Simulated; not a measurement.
# TaF3 (Pm-3m): further runs

The runs below take TaF3 through relaxation of cell and atoms, with PBE+U.

Everything below comes from runs of the program. Logs are shortened: lines on timing, memory, paths and dates and some standing lists are left out, and cuts for length are marked.

**1. The structure**

It takes space group Pm-3m (No. 221, cubic). Conventional cell: a = 3.901 Å, b = 3.901 Å, c = 3.901 Å, α = 90.00°, β = 90.00°, γ = 90.00°. Ta (site symmetry m-3m) has 6 F at 1.95 Å as nearest neighbours. Around F (site symmetry 4/mmm) lie 2 Ta at 1.95 Å.

**2. Relaxation of cell and atoms, PBE+U**

input.yaml reads:

```yaml
crystal:
  lattice:
    - [3.9012, 0.0, 0.0]
    - [0.0, 3.9012, 0.0]
    - [0.0, 0.0, 3.9012]
  atoms:
    - { symbol: Ta, position: [0.0, 0.0, 0.0] }
    - { symbol: F, position: [0.0, 0.0, 0.5] }
    - { symbol: F, position: [0.0, 0.5, 0.0] }
    - { symbol: F, position: [0.5, 0.0, 0.0] }
hamiltonian:
  xc: pbe
  pseudopotentials: { kind: paw }
  hubbard: { sites: [{ species: Ta, l: d, u_eff: 5.0 }] }
kpoints:
  mp_grid: { grid: [7, 7, 7] }
scf:
  occupations: { method: fermi_dirac, width: 0.05 }
output:
  forces: true
  stress: true
  eigenvalues: true
relax:
  f_tol: 0.01
  max_steps: 40
  cell: { stress_tol: 0.05 }
```

Potentials or basis: built-in PAW.

On the command line:

```
dft run input.yaml --threads 2 --pin off --max-ram 5632MiB --backend cpu --events-out ev --progress --plain --runs-dir out
```

Standard output:

```text
Warning: RAYON_NUM_THREADS=2 ignored (pool sized by the plan → 2); use --threads N
Ta: projections on atomic orbitals take those of the free atom [Kr 4d10 4f14] 5s2 5p6 5d3 6s2, of charge +0.00 (hamiltonian.pseudopotentials.projection_atoms); the dataset's partial waves leave at most 6.0e-5 of an orbital's norm unspanned inside its sphere
F: projections on atomic orbitals take those of the free atom [He] 2s2 2p5, of charge +0.00 (hamiltonian.pseudopotentials.projection_atoms); the dataset's partial waves leave at most 1.6e-8 of an orbital's norm unspanned inside its sphere
Engine: dft, aarch64-unknown-linux-gnu
Pseudopotentials: kind: paw
Pseudopotential: Ta, paw, valence charge 13, recommended cutoff 420 eV (normal), Ta.paw
Pseudopotential: F, paw, valence charge 7, recommended cutoff 420 eV (normal), F.paw
Functional definition: PBE
  parameter kappa = 0.804
  parameter beta = 0.06672455060314922
  exchange = pbe_x(kappa = kappa, mu = beta*pi^2/3)
  correlation = pbe_c(beta = beta)
Crystal: 4 atoms, lattice volume = 59.374 Å³
Basis set: ecut = 420 eV, 1189 PW (Γ), exchange–correlation on 54×54×54 points (8 copies of the dense FFT grid, shifted against one another)
Bands: 21, of which v1, the nominal top of the filled ones, is band 17 counted from 1 (16 counted from 0)
Symmetry: 48 space group operations
Space group: Pm-3m (ITA 221), of the structure as read, at distance tolerance 3.9e-5 Å
k-points: 20 of 343
Non-local potential: Ta, projectors of the file, l = 0: 3, l = 1: 2, l = 2: 2, l = 3: 1
Non-local potential: F, projectors of the file, l = 0: 2, l = 1: 2, l = 2: 1
PAW form: soft (Blöchl's): semilocal exchange-correlation on the pseudo side does not see the compensation charge
PAW one-centre angular grid: Ta, 590 points (default); XC on 64 Gauss nodes
PAW one-centre angular grid: F, 110 points (default); XC on 64 Gauss nodes
Initial density: superposition of atomic densities (chi_scale 0.1, normalization cell, long waves of neutral atoms under a Hubbard term (reshape's long-wave potential 0.01 eV rms, cloud 2.27 Å wide))
Initial wavefunctions: pseudopotential atomic-orbital guess
Functional: x = pbe(κ = 0.804, μ = 0.2195149727645171), c = pbe(β = 0.06672455060314922)
SCF iter   1: F=—  HF=-12354.815098 eV  |F-HF|=—  |Δ(HF+E_count)|=         —  Δρ=1.06e-1  dr2=7.80e0  ethr=3.10e-3  ⟨swp⟩=6.0  Hψ=2040  notcnv=0
preconditioner: auto → LDOS  [metal: Δε(μ)=0.050 eV  Ē_g=14.009 eV  σ=0.050 eV  W_gap=0.24  n_scr=18 (ndim 8)  ℏωp=24.6 eV  f_vac=0.181  D(μ)=4.43/eV (n_scr^D=56)  β→1.0]
SCF iter   2: F=—  HF=-12353.637457 eV  |F-HF|=—  |Δ(HF+E_count)|=    1.18e0  Δρ=7.09e-2  dr2=2.93e0  ethr=3.10e-3  ⟨swp⟩=3.0  Hψ=965  notcnv=0  defer=1
SCF iter   3: F=—  HF=-12353.050812 eV  |F-HF|=—  |Δ(HF+E_count)|=   5.87e-1  Δρ=5.75e-2  dr2=1.88e0  ethr=3.10e-3  ⟨swp⟩=2.3  Hψ=848  notcnv=0  defer=1
SCF iter   4: F=—  HF=-12352.470908 eV  |F-HF|=—  |Δ(HF+E_count)|=   5.80e-1  Δρ=3.57e-2  dr2=4.22e-1  ethr=3.10e-3  ⟨swp⟩=2.6  Hψ=829  notcnv=0  defer=1
SCF iter   5: F=—  HF=-12352.379873 eV  |F-HF|=—  |Δ(HF+E_count)|=   9.10e-2  Δρ=1.71e-2  dr2=5.96e-2  ethr=1.24e-3  ⟨swp⟩=3.0  Hψ=929  notcnv=0  defer=1
[... 132 lines left out ...]
basis re-selected at this cell: Δ(F+E_penalty+E_count) = -1.501e-4 eV, ΔP = +0.002 GPa vs the last step (what re-selecting the basis moved, of the pressure what is left beyond the Pulay correction that the steps carried, after the strain that the cell walked since its last selection, with what the two solves' SCF thresholds leave and, on support functions, any second-order correction that the steps lacked; it is no measure of the basis error at this ecutwfc). This SCF's stress stands 2.44e-3 GPa from its target on what of the cell is left free (relax.cell.stress_tol is 5.00e-2 GPa) and its largest allowed force component is 1.26e-29 eV/Å (relax.f_tol is 1.00e-2 eV/Å): within both
SCF converged after 5 iterations
Free energy (F): -12353.365015 eV
Harris-Foulkes:  -12353.365015 eV  (|F-HF|=6.91e-11)
Internal energy: -12353.325179 eV  (E = F + TS)
E sigma→0 (E₀):  -12353.345097 eV
Entropy (-TS):   -0.039836 eV (-9.959 meV/atom)
Fermi energy:    7.600418 eV
--- Per-component energies (eV) ---
  E_band       = -429.856904
  E_kinetic    = 985.768847
  E_local      = -3534.215486  (includes V_loc(G=0)·N_el)
  E_nonlocal   = 233.914830
  E_hartree    = 1350.170910
  E_xc         = -454.952380
  E_vxc        = -506.863279  (∫ρ·V_xc dr)
  E_hubbard    = 5.086170  (on-site DFT+U / exact-exchange correction)
  E_vhub       = 2.144904  (the Hubbard potential's part of the band-sum identity)
  E_paw        = -8998.311693  (= ΣΔE_a)
  E_vpaw       = -310.955028  (= ΣTr[D̂ρ^β])
  E_aug_tail   = 0.006430  (compensation charges beyond the density's cutoff)
  E_ewald      = -1940.792807
  E_smearing   = -0.039836  (= −TS)
  E_closure    = 0.000000  (closes the sum)
  Σ components = -12353.365015   (vs F -12353.365015, Δ=0.00e0)
--- Forces (eV/Å), atoms counted from 1 ---
  atom   1  Ta     0.00000000    -0.00000000    -0.00000000
  atom   2  F      0.00000000    -0.00000000     0.00000000
  atom   3  F      0.00000000     0.00000000     0.00000000
  atom   4  F     -0.00000000     0.00000000    -0.00000000
  max |Σ_I F_I| component: 1.67e-29 eV/Å
--- Stress (GPa, compression-positive) ---
        0.002444      -0.000000      -0.000000
       -0.000000       0.002444      -0.000000
       -0.000000      -0.000000       0.002444
  P = ⅓ Tr σ = 0.0024 GPa (0.024 kbar)
--- Band table (eV; the first three rows and the last of 20) ---
  k-point 0: bands = ["-63.1756", "-29.7467", "-29.7467", "-29.7467", "-19.9260", "-19.4642", "-19.4642", "-1.5875", "-1.5875", "-1.5875", "-0.4365", "-0.4365", "-0.4365", "-0.3673", "-0.3673", "-0.3673", "6.7609", "6.7609", "6.7609", "7.3428", "10.2920"]
  k-point 1: bands = ["-63.1754", "-29.7711", "-29.7464", "-29.7464", "-19.8828", "-19.4643", "-19.4188", "-1.8870", "-1.5706", "-1.5706", "-0.5883", "-0.5043", "-0.5043", "-0.3953", "-0.3953", "-0.3853", "6.7709", "6.9643", "6.9643", "7.6269", "10.3069"]
  k-point 2: bands = ["-63.1743", "-29.8262", "-29.7455", "-29.7455", "-19.8048", "-19.4643", "-19.2960", "-2.5984", "-1.5222", "-1.5222", "-0.7882", "-0.7146", "-0.7146", "-0.4247", "-0.3999", "-0.3999", "6.7935", "7.4249", "7.4249", "8.3276", "10.3402"]
  k-point 19: bands = ["-63.1744", "-29.8672", "-29.8666", "-29.8666", "-19.1980", "-19.1712", "-19.1712", "-3.5473", "-2.8683", "-2.8683", "-1.8601", "-1.8447", "-1.8447", "0.0872", "0.0872", "0.1019", "8.6921", "8.7104", "8.7104", "12.0820", "13.4396"]
Occupation matrices written to <dir>
--- Relaxed structure (7 steps of the walk, 7 accepted, 3 SCFs on fresh bases) ---
  F+E_penalty+E_count = -12353.36501522 eV   max|allowed force component| = 1.265e-29 eV/Å   (the final SCF, on the basis selected at the relaxed cell)
  cell:  # Å, volume = 71.7704 Å³
    - [4.155740520669604, 1.1234591342258885e-34, -1.300002712461384e-33]
    - [-1.4364227501888134e-33, 4.155740520669605, 0.0]
    - [-2.070374690216279e-33, 0.0, 4.155740520669605]
  atoms:
    - { symbol: Ta, position: [1.31647010792413e-34, -6.582350539624694e-35, -4.936762904714562e-35] }
    - { symbol: F, position: [-3.94941032377183e-34, -6.582350539615246e-35, 0.5] }
    - { symbol: F, position: [1.3164701079240176e-34, 0.5, -1.1519113444333943e-34] }
    - { symbol: F, position: [0.5, -6.582350539620999e-35, -1.1519113444333107e-34] }
```

occupation_matrices:

```text
# The occupation matrices of the corrected shells as a run of the program 0.0.0 ended. An entry of
# hamiltonian.hubbard.sites starts from them by `starting_ns: <path of this file>`, where that key's refused
# combinations let it.
# Free energy -12353.365015 eV.
# projection_atom_Ta: [Kr 4d10 4f14] 5s2 5p6 5d3 6s2
# projection_atom_F: [He] 2s2 2p5
format: dft-occupation-matrices/1
state: converged
spin: unpolarized
projectors: all-electron-ortho-atomic
projection_frame: null
lattice: # Å
  - [4.155740520669604, 1.1234591342258885e-34, -1.300002712461384e-33]
  - [-1.4364227501888134e-33, 4.155740520669605, 0.0]
  - [-2.070374690216279e-33, 0.0, 4.155740520669605]
atoms: # fractions of the lattice vectors
  - {symbol: Ta, position: [1.31647010792413e-34, -6.582350539624694e-35, -4.936762904714562e-35]}
  - {symbol: F, position: [-3.94941032377183e-34, -6.582350539615246e-35, 0.5]}
  - {symbol: F, position: [1.3164701079240176e-34, 0.5, -1.1519113444333943e-34]}
  - {symbol: F, position: [0.5, -6.582350539620999e-35, -1.1519113444333107e-34]}
sites: # a site counts the atoms from 0
  - {site: 0, l: d, shell: 5, starting_ns: [{spin: up, occupation_matrix: site0_d}]} # 3.211 electrons, filled orbitals 0
occupation_matrices: # on the real harmonics m = 0, +1, -1, ... of the Cartesian axes; of spinors up first
  site0_d:
    matrix:
      - [0.17337936464890538, 0.0, 0.0, -4.607859233063394e-18, 6.776263578034403e-21]
      - [0.0, 0.41957622729176436, -1.0842021724855044e-19, 0.0, 0.0]
      - [0.0, 1.0842021724855044e-19, 0.41957622729176436, 0.0, 0.0]
      - [-6.342582709040201e-18, 0.0, 0.0, 0.17337936464890544, -1.4399560103323106e-20]
      - [-6.776263578034403e-21, 0.0, 0.0, -4.235164736271502e-21, 0.4195762272917643]
```

Wall time 16 s (2 threads of Arm Neoverse V1, shared host); peak memory 0.35 GiB.

What came out:

```
Free energy                            : -12353.3650 eV
Relaxed volume                         : 17.94 Å³/atom
Relaxed cell                           : a = 4.156 Å, b = 4.156 Å, c = 4.156 Å, α = 90.00°, β = 90.00°, γ = 90.00°
Space group after relaxing (to 0.05 Å) : Pm-3m (No. 221)
Energy gained by relaxing              : 229.2 meV/atom
Ionic steps                            : 10
Pressure after relaxing                : 0.0 GPa
Band gap on the k mesh                 : none (metal or under the smearing width)
```

The path:
| step | energy change (eV) | largest force (eV/Å) | volume (Å³) |
| --- | --- | --- | --- |
| 1 | 0.0000 | 0.0000 | 59.37 |
| 2 | -0.7901 | 0.0000 | 68.66 |
| 3 | -0.7976 | 0.0000 | 69.80 |
| 4 | -0.7972 | 0.0000 | 70.02 |
| 5 | -0.9033 | 0.0000 | 70.02 |
| 6 | -0.9112 | 0.0000 | 71.37 |
| 7 | -0.9104 | 0.0000 | 71.72 |
| 8 | -0.9168 | 0.0000 | 71.72 |
| 9 | -0.9166 | 0.0000 | 71.77 |
| 10 | -0.9168 | 0.0000 | 71.77 |

Final structure:
```cif
data_structure
_symmetry_space_group_name_H-M 'P 1'
_symmetry_Int_Tables_number 1
_cell_length_a 4.1557
_cell_length_b 4.1557
_cell_length_c 4.1557
_cell_angle_alpha 90.000
_cell_angle_beta 90.000
_cell_angle_gamma 90.000
_cell_volume 71.77
loop_
_atom_site_label
_atom_site_type_symbol
_atom_site_fract_x
_atom_site_fract_y
_atom_site_fract_z
_atom_site_occupancy
Ta1 Ta 0.00000 0.00000 0.00000 1
F1 F 0.00000 0.00000 0.50000 1
F2 F 0.00000 0.50000 0.00000 1
F3 F 0.50000 0.00000 0.00000 1
```

Levels at points of the mesh, in eV from the Fermi level:
| k point | band 14 | band 15 | band 16 | band 17 | band 18 | band 19 | band 20 | band 21 |
| --- | --- | --- | --- | --- | --- | --- | --- | --- |
| (0.00, 0.00, 0.00) | -7.97 | -7.97 | -7.97 | -0.84 | -0.84 | -0.84 | -0.26 | 2.69 |

Eigenvalues of the final occupation matrices:
| site | spin | trace | eigenvalues |
| --- | --- | --- | --- |
| site 1 | 1 | 1.61 | 0.17 0.17 0.42 0.42 0.42 |

Caveat: the electronic state changed during the relaxation; the volume moved by over 15 %; the plane-wave basis is chosen anew once the cell has moved, so the energies of steps on either side of that aren't comparable; the pressure holds a Pulay correction of +0.5 GPa for the finite cutoff; U without spin polarisation on a metal has little footing.

**3. Relaxation of cell and atoms, PBE+U**

Changes to input.yaml since step 2:

```diff
@@ -13,3 +13,3 @@
   pseudopotentials: { kind: paw }
-  hubbard: { sites: [{ species: Ta, l: d, u_eff: 5.0 }] }
+  hubbard: { sites: [{ species: Ta, l: d, u_eff: 6.0 }] }
 kpoints:
@@ -22,2 +22,6 @@
   eigenvalues: true
+  write_density: true
+  write_potential: true
+  elf: true
+  volumetric_format: npy
 relax:
```

Potentials or basis: built-in PAW.

On the command line:

```
dft run input.yaml --threads 2 --pin off --max-ram 5632MiB --backend cpu --events-out ev --progress --plain --runs-dir out
```

Wall time 16 s (2 threads of Arm Neoverse V1, shared host); peak memory 0.36 GiB.

Results (log left out):

```yaml
Free_energy: -12352.3515 eV
Relaxed_volume: 18.03 Å³/atom
Relaxed_cell: a = 4.163 Å, b = 4.163 Å, c = 4.163 Å, α = 90.00°, β = 90.00°, γ = 90.00°
Space_group_after_relaxing_to_0.05_Å: Pm-3m (No. 221)
Energy_gained_by_relaxing: 239.3 meV/atom
Ionic_steps: 10
Pressure_after_relaxing: 0.0 GPa
Band_gap_on_the_k_mesh: none (metal or under the smearing width)
```

The path:
```tsv
step	energy change (eV)	largest force (eV/Å)	volume (Å³)
1	0.0000	0.0000	59.37
2	-0.8176	0.0000	68.49
3	-0.8318	0.0000	69.99
4	-0.8315	0.0000	70.27
5	-0.9423	0.0000	70.27
6	-0.9512	0.0000	71.69
7	-0.9504	0.0000	72.08
8	-0.9571	0.0000	72.08
9	-0.9569	0.0000	72.13
10	-0.9571	0.0000	72.13
```

Final structure:
```
CELL_PARAMETERS angstrom
4.16264 0.00000 0.00000
0.00000 4.16264 0.00000
0.00000 0.00000 4.16264
ATOMIC_POSITIONS crystal
Ta 0.00000 0.00000 0.00000
F 0.00000 0.00000 0.50000
F 0.00000 0.50000 0.00000
F 0.50000 0.00000 0.00000
```

Levels at points of the mesh, in eV from the Fermi level:
```tsv
k point	band 15	band 16	band 17	band 18	band 19	band 20
(0.00, 0.00, 0.00)	-7.95	-7.95	-0.82	-0.82	-0.82	-0.29
```

Eigenvalues of the final occupation matrices:
```csv
site,spin,trace,eigenvalues
site 1,1,1.59,0.17 0.17 0.42 0.42 0.42
```

Caveat: the electronic state changed during the relaxation; the volume moved by over 15 %; the plane-wave basis is chosen anew once the cell has moved, so the energies of steps on either side of that aren't comparable; the pressure holds a Pulay correction of +0.5 GPa for the finite cutoff; U without spin polarisation on a metal has little footing. Spin-orbit coupling is left out, which matters for the levels of Ta.

**4. Relaxation of cell and atoms, PBE+U**

Changes to input.yaml since step 3:

```diff
@@ -13,3 +13,3 @@
   pseudopotentials: { kind: paw }
-  hubbard: { sites: [{ species: Ta, l: d, u_eff: 6.0 }] }
+  hubbard: { sites: [{ species: Ta, l: d, u_eff: 8.0 }] }
 kpoints:
@@ -22,6 +22,2 @@
   eigenvalues: true
-  write_density: true
-  write_potential: true
-  elf: true
-  volumetric_format: npy
 relax:
```

On the command line:

```
dft run input.yaml --threads 2 --pin off --max-ram 5632MiB --backend cpu --events-out ev --progress --plain --runs-dir out
```

Wall time 16 s (2 threads of Arm Neoverse V1, shared host); peak memory 0.35 GiB.

Results (log left out):

- Free energy: -12350.3473 eV
- Relaxed volume: 18.23 Å³/atom
- Relaxed cell: a = 4.178 Å, b = 4.178 Å, c = 4.178 Å, α = 90.00°, β = 90.00°, γ = 90.00°
- Space group after relaxing (to 0.05 Å): Pm-3m (No. 221)
- Energy gained by relaxing: 261.1 meV/atom
- Ionic steps: 10
- Pressure after relaxing: 0.0 GPa
- Band gap on the k mesh: none (metal or under the smearing width)

The path:
```
step  energy change (eV)  largest force (eV/Å)  volume (Å³)
   1              0.0000                0.0000        59.37
   2             -0.8795                0.0000        68.49
   3             -0.9058                0.0000        70.45
   4             -0.9055                0.0000        70.83
   5             -1.0269                0.0000        70.83
   6             -1.0381                0.0000        72.38
   7             -1.0372                0.0000        72.85
   8             -1.0445                0.0000        72.85
   9             -1.0444                0.0000        72.90
  10             -1.0445                0.0000        72.90
```

Final structure:
```cif
data_structure
_symmetry_space_group_name_H-M 'P 1'
_symmetry_Int_Tables_number 1
_cell_length_a 4.1775
_cell_length_b 4.1775
_cell_length_c 4.1775
_cell_angle_alpha 90.000
_cell_angle_beta 90.000
_cell_angle_gamma 90.000
_cell_volume 72.90
loop_
_atom_site_label
_atom_site_type_symbol
_atom_site_fract_x
_atom_site_fract_y
_atom_site_fract_z
_atom_site_occupancy
Ta1 Ta 0.00000 0.00000 0.00000 1
F1 F 0.00000 0.00000 0.50000 1
F2 F 0.00000 0.50000 0.00000 1
F3 F 0.50000 0.00000 0.00000 1
```

Levels at points of the mesh, in eV from the Fermi level:
```csv
k point,band 15,band 16,band 17,band 18,band 19,band 20
"(0.00, 0.00, 0.00)",-7.90,-7.90,-0.79,-0.79,-0.79,-0.35
```

Eigenvalues of the final occupation matrices:
```
  site  spin  trace               eigenvalues
site 1     1   1.56  0.16 0.16 0.41 0.41 0.41
```

Caveat: the electronic state changed during the relaxation; the volume moved by over 15 %; the plane-wave basis is chosen anew once the cell has moved, so the energies of steps on either side of that aren't comparable; the pressure holds a Pulay correction of +0.5 GPa for the finite cutoff; U without spin polarisation on a metal has little footing. Spin-orbit coupling is left out, which matters for the levels of Ta.

**5. Summary**

```csv
U,gap on the mesh (eV),pressure (GPa),relaxed volume (Å³/atom)
Ta d U = 5 eV,none,0.0,17.94
Ta d U = 6 eV,none,0.0,18.03
Ta d U = 8 eV,none,0.0,18.23
```

Alike in all rows: task relaxation of cell and atoms; level PBE+U; potentials or basis built-in PAW; no spin polarisation; cell relaxed; k mesh 7 × 7 × 7; cutoff (eV) 420; smearing fermi-dirac 0.05 eV.

Caveats: the electronic state changed during the relaxation; the volume moved by over 15 %; the plane-wave basis is chosen anew once the cell has moved, so the energies of steps on either side of that aren't comparable; U without spin polarisation on a metal has little footing.

Absolute energies hang on the potentials; compare differences alone.
